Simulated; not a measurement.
**GaH2 (doublet): correlated methods under varied settings at angle H2–Ga1–H3 = 123.2°**

Aim: run GaH2 (doublet) at one geometry under a spread of methods and options, and see what each costs and gives.

Computed with an electronic-structure code, Gaussian basis. Level: the settings change from run to run.

16 further runs of the same task are left out: 11 that didn't finish, 5 set aside as unsound or not needed.

**1. The geometry**

The geometry derives from a PBE0/def2-TZVP stationary point (not a proven minimum). One angle is set to the value named; bond lengths are kept. No spin-orbit coupling is included. The filled d shell of Ga may be among the frozen orbitals whatever the setting's name suggests; the logs give the count.

3 atoms, charge 0, spin multiplicity 2.

Atoms are counted from 1 here; the program's logs count them from 0.

Bond lengths: Ga1–H2 1.593 Å, Ga1–H3 1.593 Å. Angles: H2–Ga1–H3 123.2°.

As a file:

```
Ga    0.0000   -0.0213    0.0000
H     0.0000    0.7365   -1.4016
H     0.0000    0.7365    1.4016
```

**2. BCCD on ROHF/aug-cc-pVDZ**

Contents of in.yaml:

```yaml
crystal:
  periodic: [false, false, false]
  atoms:
    - {symbol: Ga, position_ang: [0.000000, -0.021296, 0.000000]}
    - {symbol: H, position_ang: [0.000000, 0.736545, -1.401597]}
    - {symbol: H, position_ang: [0.000000, 0.736545, 1.401597]}
basis:
  gaussian: {orbitals: aug-cc-pVDZ}
magnetization: {spin_polarized: false, initial_magnetization: 1}
correlation: {method: bccd, electrons: valence}
accuracy: high
```

On the command line:

```bash
$ dft run in.yaml --threads 1 --pin off --events-out ev --progress --plain --max-ram 2393MiB
```

The log of the run, shortened:

```text
Functional definition: HF
  name "HF"
  cite "Fock, Z. Phys. 61, 126 (1930) doi:10.1007/BF01340294"
  parent pbe
[...]
1033 factors; integrals over basis functions are off by at most 4.0e-9 eV
[...]
mean field -52363.57052234 eV, -1924.3257233932 hartree, gradient 8.6e-9 eV, S^2 0.750000; 1 other end points of the search recorded, 0 dependent functions left out
[...]
determinant -52363.57052234 eV, -1924.3257233932 hartree, with singles and doubles -52366.32460804 eV, -1924.4269341758 hartree
determinant -52361.65850601 eV, -1924.2554580890 hartree, with singles and doubles -52364.68795364 eV, -1924.3667882361 hartree
9 core orbitals not correlated: weight in the atoms' cores, before any rotation towards them, 1.000 or more for the frozen orbitals, at most 0.000 for the correlated occupied ones
reference -52363.57052234 eV, -1924.3257233932 hartree; 8, 7 occupied and 37, 38 virtual orbitals, 1033 factors
second order -2.16719045 eV of doubles, -0.02298238 eV of singles
cycle   1  -2.73748608 eV  change   -7.5e-2 eV  update   1.6e-2
[...]
cycle  19  -2.74240367 eV  change   3.0e-10 eV  update   1.4e-9
Total energy: -52366.31292601 eV, -1924.4265048692 hartree
```

Wall time 4.5 s (1 thread of Arm Neoverse V2, shared host); peak memory 0.26 GiB.

From the report: correlation -2.7424 eV; largest double amplitude 0.03.

**3. CCSD(T) on ROHF/pcseg-2**

in.yaml: that of step 2 with these lines changed.

```diff
@@ -7,5 +7,5 @@
 basis:
-  gaussian: {orbitals: aug-cc-pVDZ}
+  gaussian: {orbitals: pcseg-2}
 magnetization: {spin_polarized: false, initial_magnetization: 1}
-correlation: {method: bccd, electrons: valence}
+correlation: {method: ccsd_t, electrons: outside_noble_gas}
 accuracy: high
```

Launched as before.

The log of the run, shortened:

```text
Functional definition: HF
  name "HF"
  cite "Fock, Z. Phys. 61, 126 (1930) doi:10.1007/BF01340294"
  parent pbe
[...]
1040 factors; integrals over basis functions are off by at most 4.1e-9 eV
[...]
mean field -52364.71751809 eV, -1924.3678747096 hartree, gradient 2.9e-8 eV, S^2 0.750000; 1 other end points of the search recorded, 0 dependent functions left out
determinant -52364.71751809 eV, -1924.3678747096 hartree, with singles and doubles -52367.11842178 eV, -1924.4561062928 hartree
determinant -52362.82255806 eV, -1924.2982362130 hartree, with singles and doubles -52365.50700927 eV, -1924.3968879750 hartree
14 core orbitals not correlated: weight in the atoms' cores, before any rotation towards them, 0.999 or more for the frozen orbitals, at most 0.001 for the correlated occupied ones
reference -52364.71751809 eV, -1924.3678747096 hartree; 3, 2 occupied and 54, 55 virtual orbitals, 1040 factors
second order -1.81937109 eV of doubles, -0.01892768 eV of singles
cycle   1  -2.32146807 eV  change   -1.6e-1 eV  update   1.7e-2
[...]
cycle  19  -2.33101349 eV  change  -9.0e-11 eV  update  3.1e-10
perturbative correction -0.04167699 eV, -0.0015316012 hartree
Total energy: -52367.09020858 eV, -1924.4550694766 hartree
```

Wall time 3.5 s (1 thread of Arm Neoverse V2, shared host); peak memory 0.31 GiB.

From the report: correlation -2.3727 eV; T1 0.020; largest double amplitude 0.03.

**4. BCCD on UHF/6-31G**

Contents of in.yaml:

```yaml
crystal:
  periodic: [false, false, false]
  atoms:
    - {symbol: Ga, position_ang: [0.000000, -0.021296, 0.000000]}
    - {symbol: H, position_ang: [0.000000, 0.736545, -1.401597]}
    - {symbol: H, position_ang: [0.000000, 0.736545, 1.401597]}
basis:
  gaussian: {orbitals: 6-31G}
magnetization: {spin_polarized: true, initial_magnetization: 1}
correlation: {method: bccd, electrons: valence}
scf: {lower_state_search: full}
output: {forces: true}
```

Same command.

The log of the run, shortened:

```text
Functional definition: HF
  name "HF"
  cite "Fock, Z. Phys. 61, 126 (1930) doi:10.1007/BF01340294"
  parent pbe
[...]
316 factors; integrals over basis functions are off by at most 6.1e-4 eV
[...]
mean field -52355.29447346 eV, -1924.0215842063 hartree, gradient 3.3e-6 eV, S^2 0.752059; 3 other end points of the search recorded, 0 dependent functions left out
determinant -52355.29447346 eV, -1924.0215842063 hartree, with singles and doubles -52360.71069368 eV, -1924.2206266282 hartree
determinant -52353.55484675 eV, -1923.9576541042 hartree, with singles and doubles -52359.17166880 eV, -1924.1640685072 hartree
9 core orbitals not correlated: weight in the atoms' cores, before any rotation towards them, 1.000 or more for the frozen orbitals, at most 0.000 for the correlated occupied ones
reference -52355.29447346 eV, -1924.0215842063 hartree; 8, 7 occupied and 16, 17 virtual orbitals, 316 factors
second order -5.47119498 eV of doubles, -0.00000000 eV of singles
cycle   1  -5.40932638 eV  change    6.9e-3 eV  update   3.4e-3
[...]
cycle  10  -5.40663241 eV  change    1.3e-6 eV  update   2.9e-7
[...]
Total energy: -52360.70110587 eV, -1924.2202742827 hartree
Atom 0 at     0.000000    -0.021296     0.000000 Å, force     0.000000    -0.357552     0.000000 eV/Å
Atom 1 at     0.000000     0.736545    -1.401597 Å, force    -0.000000     0.178776    -0.177703 eV/Å
Atom 2 at     0.000000     0.736545     1.401597 Å, force     0.000000     0.178776     0.177703 eV/Å
Dipole moment:    -0.000000    -0.029649     0.000000 e Å
```

Wall time 1.3 s (1 thread of Arm Neoverse V2, shared host).

From the report: ⟨S²⟩ of the determinant 0.752 (pure doublet: 0.75); correlation -5.4066 eV; largest double amplitude 0.04.

**5. BCCD on ROHF/STO-3G**

Contents of in.yaml:

```yaml
crystal:
  periodic: [false, false, false]
  atoms:
    - {symbol: Ga, position_ang: [0.000000, -0.021296, 0.000000]}
    - {symbol: H, position_ang: [0.000000, 0.736545, -1.401597]}
    - {symbol: H, position_ang: [0.000000, 0.736545, 1.401597]}
basis:
  gaussian: {orbitals: STO-3G}
magnetization: {spin_polarized: false, initial_magnetization: 1}
hamiltonian: {pseudopotentials: {relativity: scalar}}
correlation: {method: bccd, electrons: valence}
```

The command is unchanged.

The log of the run, shortened:

```text
Functional definition: HF
  name "HF"
  cite "Fock, Z. Phys. 61, 126 (1930) doi:10.1007/BF01340294"
  parent pbe
[...]
198 factors; integrals over basis functions are off by at most 5.7e-5 eV
[...]
mean field -52158.19326893 eV, -1916.7782485401 hartree, gradient 2.7e-6 eV, S^2 0.750000; 20 other end points of the search recorded, 0 dependent functions left out
[...]
determinant -52158.19326893 eV, -1916.7782485401 hartree, with singles and doubles -52159.57735625 eV, -1916.8291128110 hartree
determinant -52158.17305391 eV, -1916.7775056518 hartree, with singles and doubles -52159.56601484 eV, -1916.8286960219 hartree
determinant -52157.96732532 eV, -1916.7699452655 hartree, with singles and doubles -52159.38278700 eV, -1916.8219625229 hartree
determinant -52157.80691541 eV, -1916.7640503100 hartree, with singles and doubles -52159.24107496 eV, -1916.8167547012 hartree
determinant -52158.19326893 eV, -1916.7782485401 hartree, with singles and doubles -52159.60191863 eV, -1916.8300154617 hartree
determinant -52158.17305391 eV, -1916.7775056518 hartree, with singles and doubles -52159.60767084 eV, -1916.8302268514 hartree
determinant -52157.96732532 eV, -1916.7699452655 hartree, with no singles and doubles
determinant -52157.80691541 eV, -1916.7640503100 hartree, with singles and doubles -52159.24040665 eV, -1916.8167301413 hartree
unrestricted determinant -52158.78210297 eV, -1916.7998877918 hartree, S^2 1.7579
9 core orbitals not correlated: weight in the atoms' cores, before any rotation towards them, 0.999 or more for the frozen orbitals, at most 0.001 for the correlated occupied ones
reference -52158.19326893 eV, -1916.7782485401 hartree; 8, 7 occupied and 3, 4 virtual orbitals, 198 factors
second order -0.84595310 eV of doubles, -0.00049985 eV of singles
cycle   1  -1.41011250 eV  change   -1.5e-3 eV  update   3.2e-3
[...]
cycle  44  -1.40659477 eV  change    9.7e-6 eV  update   7.2e-6
Total energy: -52159.59986370 eV, -1916.8299399445 hartree
Relativity: scalar
```

Run time: 2.8 s. Hardware: 1 thread of Arm Neoverse V2, shared host.

From the report: correlation -1.4066 eV; largest double amplitude 0.21.

**6. CCSDT(Q)/def2-SVPD**

Contents of in.yaml:

```yaml
crystal:
  periodic: [false, false, false]
  atoms:
    - {symbol: Ga, position_ang: [0.000000, -0.021296, 0.000000]}
    - {symbol: H, position_ang: [0.000000, 0.736545, -1.401597]}
    - {symbol: H, position_ang: [0.000000, 0.736545, 1.401597]}
basis:
  gaussian: {orbitals: def2-SVPD}
magnetization: {spin_polarized: true, initial_magnetization: 1}
hamiltonian: {xc: {name: B3LYP}}
correlation: {method: ccsdt_q, electrons: outside_noble_gas}
```

The command is unchanged.

The log of the run, shortened:

```text
Functional definition: B3LYP
  name "B3LYP"
  cite "Stephens, Devlin, Chabalowski & Frisch, J. Phys. Chem. 98, 11623 (1994) doi:10.1021/j100096a001"
  cite "Becke, Phys. Rev. A 38, 3098 (1988) doi:10.1103/PhysRevA.38.3098"
  cite "Lee, Yang & Parr, Phys. Rev. B 37, 785 (1988) doi:10.1103/PhysRevB.37.785"
  cite "Vosko, Wilk & Nusair, Can. J. Phys. 58, 1200 (1980) doi:10.1139/p80-159"
[...]
872 factors; integrals over basis functions are off by at most 1.3e-7 eV
[...]
mean field -52403.53236811 eV, -1925.7942941379 hartree, gradient 2.2e-6 eV, S^2 0.751962; 0 other end points of the search recorded, 0 dependent functions left out
14 core orbitals not correlated: weight in the atoms' cores, before any rotation towards them, 0.998 or more for the frozen orbitals, at most 0.001 for the correlated occupied ones
reference -52357.27966624 eV, -1924.0945386955 hartree; 3, 2 occupied and 37, 38 virtual orbitals, 872 factors
second order -1.69054737 eV of doubles, -0.16246635 eV of singles
cycle   1  -2.20339460 eV  change   -3.5e-1 eV  update   5.0e-2
[...]
cycle  12  -2.39089667 eV  change   -4.8e-7 eV  update   5.4e-7
perturbative correction -0.00052101 eV, -0.0000191468 hartree
Total energy: -52359.67108392 eV, -1924.1824216743 hartree
```

Run time: 10 s. Hardware: 1 thread of Arm Neoverse V2, shared host.

From the report: ⟨S²⟩ of the determinant 0.752 (pure doublet: 0.75); correlation -2.3914 eV; T1 0.031; largest double amplitude 0.04. The orbitals are Kohn-Sham ones, so correlation energy and T1 don't compare with those on Hartree-Fock orbitals.

**7. The runs in one table**

| level | correlated | functions | energy (eV) | time |
| --- | --- | --- | --- | --- |
| BCCD on ROHF/aug-cc-pVDZ | valence | 54 | -52366.3129 | 4.5 s |
| CCSD(T) on ROHF/pcseg-2 | outside noble gas | 71 | -52367.0902 | 3.5 s |
| BCCD on UHF/6-31G | valence | 33 | -52360.7011 | 1.3 s |
| BCCD on ROHF/STO-3G (relativity set) | valence | 20 | -52159.5999 | 2.8 s |
| CCSDT(Q)/def2-SVPD (on B3LYP orbitals) | outside noble gas | 54 | -52359.6711 | 10 s |

**8. Summary of results**

```
quantity                                         value
    runs                                             5
quickest                      BCCD on UHF/6-31G, 1.3 s
 slowest  CCSDT(Q)/def2-SVPD (on B3LYP orbitals), 10 s
```

In words: Total energies in different bases, with other cores or another treatment of relativity can't be set against each other. CCSDT(Q)/def2-SVPD (on B3LYP orbitals) took 8 times as long as BCCD on UHF/6-31G; the jobs differ in more than the method.
